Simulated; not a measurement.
# Sn: stress in a strained cell, part 2 of 2

Aim: deform Sn (zz strain of -2 %) and compute stress, forces and field gradients with LAPW, PAW and all-electron datasets made for the crystal.

DFT PBEsol; a database cell (COD). «Crystal datasets» are all-electron PAW datasets made for this crystal. The steps go on from the part before.

## (5) Datasets made for this crystal

Input file input.yaml:

```yaml
crystal:
  lattice:
    - [0.0, 3.2456, 3.180688]
    - [3.2456, 0.0, 3.180688]
    - [3.2456, 3.2456, 0.0]
  atoms:
    - { symbol: Sn, position: [0.5, 0.5, 0.5] }
    - { symbol: Sn, position: [0.75, 0.75, 0.75] }
kpoints:
  mp_grid: { grid: [11, 11, 11] }
scf:
  occupations: { method: fermi_dirac, width: 0.05 }
hamiltonian:
  xc: pbesol
  pseudopotentials: { kind: all_electron, datasets: crystal }
output:
  forces: true
  stress: true
  eigenvalues: true
  efg: { contact_densities: true }
```

Launch:

```
> dft run input.yaml --threads 1 --pin off --max-ram 3072MiB --backend cpu --events-out ev --progress --plain --runs-dir out
```

The program printed:

```text
hamiltonian.pseudopotentials.datasets: crystal makes datasets for this crystal and solves the spheres of its atoms anew in each pass: cutoff 240.0 eV, the density's 960.0 eV; for an error of 0.50 meV an atom under PBE, 1.0 meV for the cell; an energy difference from a run of another recipe may be off by several times the error for the cell, under r2SCAN by more, where some 0.1 meV an atom stays at smaller errors; Sn in spheres of 1.376 Å, 14 of its electrons in bands
band count auto-derived: 19 (N_el = 28.0; filled up to band 14; 18 by the electrons, moments and atoms)
Sn: output.efg is read without spin–orbit coupling, which moves field gradients at and beside such atoms by some per cent and up to a factor of two; PAW files take it under magnetization.noncollinear and magnetization.spin_orbit
Engine: dft
Pseudopotentials: kind: all_electron
Pseudopotential: Sn, paw, valence charge 14, recommended cutoff 240 eV (normal), Koelling and Harmon's equation, gaussian nucleus
Functional definition: PBEsol
  exchange = pbesol_x
  correlation = pbesol_c
Crystal: 2 atoms, lattice volume = 67.010 Å³
Basis set: ecut = 240 eV, 537 PW (Γ), exchange–correlation on 48×48×48 points (8 copies of the dense FFT grid, shifted against one another)
Bands: 19, of which v1, the nominal top of the filled ones, is band 14 counted from 1 (13 counted from 0)
Symmetry: 16 space group operations
Space group: I41/amd (ITA 141), of the structure as read, at distance tolerance 4.1e-5 Å
k-points: 126 of 1331
Non-local potential: Sn, projectors of the file, l = 0: 1, l = 1: 1, l = 2: 2
PAW form: soft (Blöchl's): semilocal exchange-correlation on the pseudo side does not see the compensation charge
PAW one-centre angular grid: Sn, 590 points (default); XC on its mesh's 1863 points in the sphere
Initial density: superposition of atomic densities (neutral atoms: chi_scale 0, normalization atom)
Initial wavefunctions: pseudopotential atomic-orbital guess
Functional: x = pbesol(κ = 0.804, μ = 0.12345679012345678), c = pbesol(β = 0.046)
iter 1 solved again at ethr=1.32e-3 eV; its pass at ethr=1.00e-1 eV (dr2=3.69e-1 eV) is discarded
SCF iter   1: F=—  HF=-336030.050688 eV  |F-HF|=—  |Δ(HF+E_count)|=         —  Δρ=2.28e-2  dr2=3.75e-1  ethr=1.32e-3  ⟨swp⟩=4.1  Hψ=12959  notcnv=0
preconditioner: auto → Kerker (q_TF=auto, 2.359 Å⁻¹)  [metal: Δε(μ)=0.068 eV  Ē_g=20.752 eV  σ=0.050 eV  W_gap=0.31  n_scr=14 (ndim 8)  ℏωp=24.0 eV  f_vac=0.003  D(μ)=0.18/eV (n_scr^D=0)]
SCF iter   2: F=—  HF=-336030.021591 eV  |F-HF|=—  |Δ(HF+E_count)|=   2.91e-2  Δρ=1.54e-2  dr2=1.83e-1  ethr=1.32e-3  ⟨swp⟩=2.0  Hψ=4611  notcnv=0  defer=2
iter 3 solved again at ethr=5.63e-5 eV; its pass at ethr=6.55e-4 eV (dr2=1.58e-2 eV) is discarded
SCF iter   3: F=—  HF=-336029.981949 eV  |F-HF|=—  |Δ(HF+E_count)|=   3.96e-2  Δρ=3.40e-3  dr2=1.58e-2  ethr=5.63e-5  ⟨swp⟩=2.1  Hψ=10064  notcnv=0  defer=9
SCF iter   4: F=—  HF=-336029.982153 eV  |F-HF|=—  |Δ(HF+E_count)|=   2.04e-4  Δρ=2.03e-3  dr2=6.56e-3  ethr=5.63e-5  ⟨swp⟩=2.1  Hψ=4181  notcnv=0  defer=8
SCF iter   5: F=—  HF=-336029.983551 eV  |F-HF|=—  |Δ(HF+E_count)|=   1.40e-3  Δρ=5.76e-4  dr2=4.27e-4  ethr=2.34e-5  ⟨swp⟩=3.1  Hψ=6337  notcnv=0  defer=15
SCF iter   6: F=—  HF=-336029.983797 eV  |F-HF|=—  |Δ(HF+E_count)|=   2.46e-4  Δρ=1.06e-4  dr2=6.38e-6  ethr=1.52e-6  ⟨swp⟩=3.0  Hψ=4989  notcnv=0  defer=6
SCF iter   7: F=—  HF=-336029.983804 eV  |F-HF|=—  |Δ(HF+E_count)|=   6.72e-6  Δρ=3.12e-5  dr2=6.28e-7  ethr=2.28e-8  ⟨swp⟩=3.1  Hψ=5682  notcnv=0  defer=4
SCF iter   8: F=—  HF=-336029.983803 eV  |F-HF|=—  |Δ(HF+E_count)|=   3.54e-7  Δρ=1.65e-5  dr2=1.14e-7  ethr=2.24e-9  ⟨swp⟩=3.0  Hψ=5945  notcnv=0  defer=4
SCF iter   9: F=-336029.983803 eV  HF=-336029.983803 eV  |F-HF|=6.81e-9  |Δ(HF+E_count)|=   5.80e-8  Δρ=4.97e-6  dr2=1.10e-8  ethr=4.08e-10  ⟨swp⟩=3.0  Hψ=4643  notcnv=0  defer=4
SCF 1 converged in 9 iterations: F = -336029.983801 eV  dr2 = 1.10e-8
  Residual-converged pass: ⟨swp⟩=2.4  Hψ=4243  notcnv=0  max |occ|·‖R‖ = 5.2e-6 eV (tolerance 5.3e-6 eV)  dr2=1.11e-8  dr2_onsite=7.84e-9  max |Δocc| = 2.8e-9
SCF converged after 9 iterations
Free energy (F): -336029.983801 eV
Harris-Foulkes:  -336029.983801 eV  (|F-HF|=6.81e-9)
Internal energy: -336029.982148 eV  (E = F + TS)
E sigma→0 (E₀):  -336029.982975 eV
Entropy (-TS):   -0.001652 eV (-0.826 meV/atom)
Past the cutoff: the bands carry plane waves up to 1.75 times it, of which those up to 1.5 times it add -0.000454 eV an atom, each by itself; the spheres take 0.000881 eV an atom off the energy for waves past 1.75 times it
By the cutoff:   a pressure is off by up to 0.009 GPa (1.2 times the spheres' own share and the shells' term, over an atom's volume, and 0.004 GPa: a bound that held against runs at twice the plane waves)
Past the cutoffs: a stress includes 0.0021 GPa for waves and charges beyond them, in addition to the slope of what the spheres take
In the spheres:  the bands' charges fall short by 9.0e-7 e at most (sound up to 1e-3)
Fermi energy:    10.321916 eV
--- Per-component energies (eV) ---
  The terms above E_closure are by the made datasets' own strengths, without shells solved beside the bands.
--- Forces (eV/Å), atoms counted from 1 ---
  atom   1  Sn     0.00000000     0.00000000     0.00000000
  atom   2  Sn     0.00000000     0.00000000     0.00000000
  max |Σ_I F_I| component: 4.80e-18 eV/Å
--- Stress (GPa, compression-positive) ---
        1.773164       0.000000       0.000000
        0.000000       1.773164       0.000000
        0.000000       0.000000       2.356794
  P = ⅓ Tr σ = 1.9677 GPa (19.677 kbar)
--- PAW observables at the nuclei: V_zz in 10²¹ V/m², potentials from the cell's mean, atoms counted from 1 ---
  atom   1  Sn V_zz =    +0.306442   η = 0.0000   by run symmetry: allowed
            electrostatic potential = -8169.085214 V   contact ρ = 1234485.369905 e/Å³
  atom   2  Sn V_zz =    +0.306442   η = 0.0000   by run symmetry: allowed
            electrostatic potential = -8169.085214 V   contact ρ = 1234485.369905 e/Å³
--- Band table (eV; the first three rows and the last of 126) ---
  k-point 0: bands = ["-11.3518", "-11.3421", "-11.3421", "-11.2839", "-11.2792", "-10.9583", "-10.9583", "-10.9466", "-10.9460", "-10.9392", "-0.4437", "9.7592", "10.3603", "10.3603", "10.4939", "12.4176", "12.4989"]
  k-point 1: bands = ["-11.3564", "-11.3491", "-11.3422", "-11.2741", "-11.2700", "-10.9712", "-10.9704", "-10.9556", "-10.9289", "-10.9283", "-0.3618", "8.6874", "10.1874", "10.2787", "10.8994", "12.6498", "12.7135"]
  k-point 2: bands = ["-11.3680", "-11.3612", "-11.3374", "-11.2547", "-11.2514", "-10.9902", "-10.9877", "-10.9634", "-10.9160", "-10.9123", "-0.1200", "7.2680", "9.8347", "9.9395", "10.8503", "13.1044", "13.1321"]
  k-point 125: bands = ["-11.4006", "-11.3935", "-11.2505", "-11.2345", "-11.1117", "-11.1077", "-11.0455", "-11.0304", "-10.8786", "-10.8717", "2.7178", "2.8339", "7.4695", "7.7602", "11.0102", "11.4309", "17.6373"]
```

Wall time 16 s (1 thread of Arm Neoverse V2, shared host); peak memory 0.52 GiB.

This run gives: pressure 1.97 GPa; no gap; Vzz Sn1 0.31 (η = 0.00) (10²¹ V/m²).

## (6) Side by side

Stress (GPa, compression positive):

| method | xx | yy | zz | yz | xz | xy |
| --- | --- | --- | --- | --- | --- | --- |
| LAPW | 1.77 | 1.77 | 2.36 | 0.00 | 0.00 | 0.00 |
| PAW | 1.77 | 1.77 | 2.36 | 0.00 | 0.00 | 0.00 |
| crystal datasets | 1.77 | 1.77 | 2.36 | 0.00 | 0.00 | 0.00 |

| method | pressure (GPa) | Vzz Sn1 (10²¹ V/m²) | SCF cycles, all passes |
| --- | --- | --- | --- |
| LAPW | 1.97 | – | 8 |
| PAW | 1.97 | 0.29 | 7 |
| crystal datasets | 1.97 | 0.31 | 9 |

## (7) Outcome

This closing draws on all 2 parts.

| quantity | value |
| --- | --- |
| pressure | LAPW 1.97, PAW 1.97, crystal datasets 1.97 GPa |
| largest shear or deviatoric stress (LAPW) | 0.39 GPa |

In words: The largest part of the stress beyond the pressure is 0.39 GPa in size, in the zz component; the atoms are carried along and not relaxed. No run of the undeformed cell stands beside it, so the pressure holds what the given cell had before the change. PAW: stress within 0.01 GPa of LAPW. Crystal datasets: stress within 0.01 GPa of LAPW.
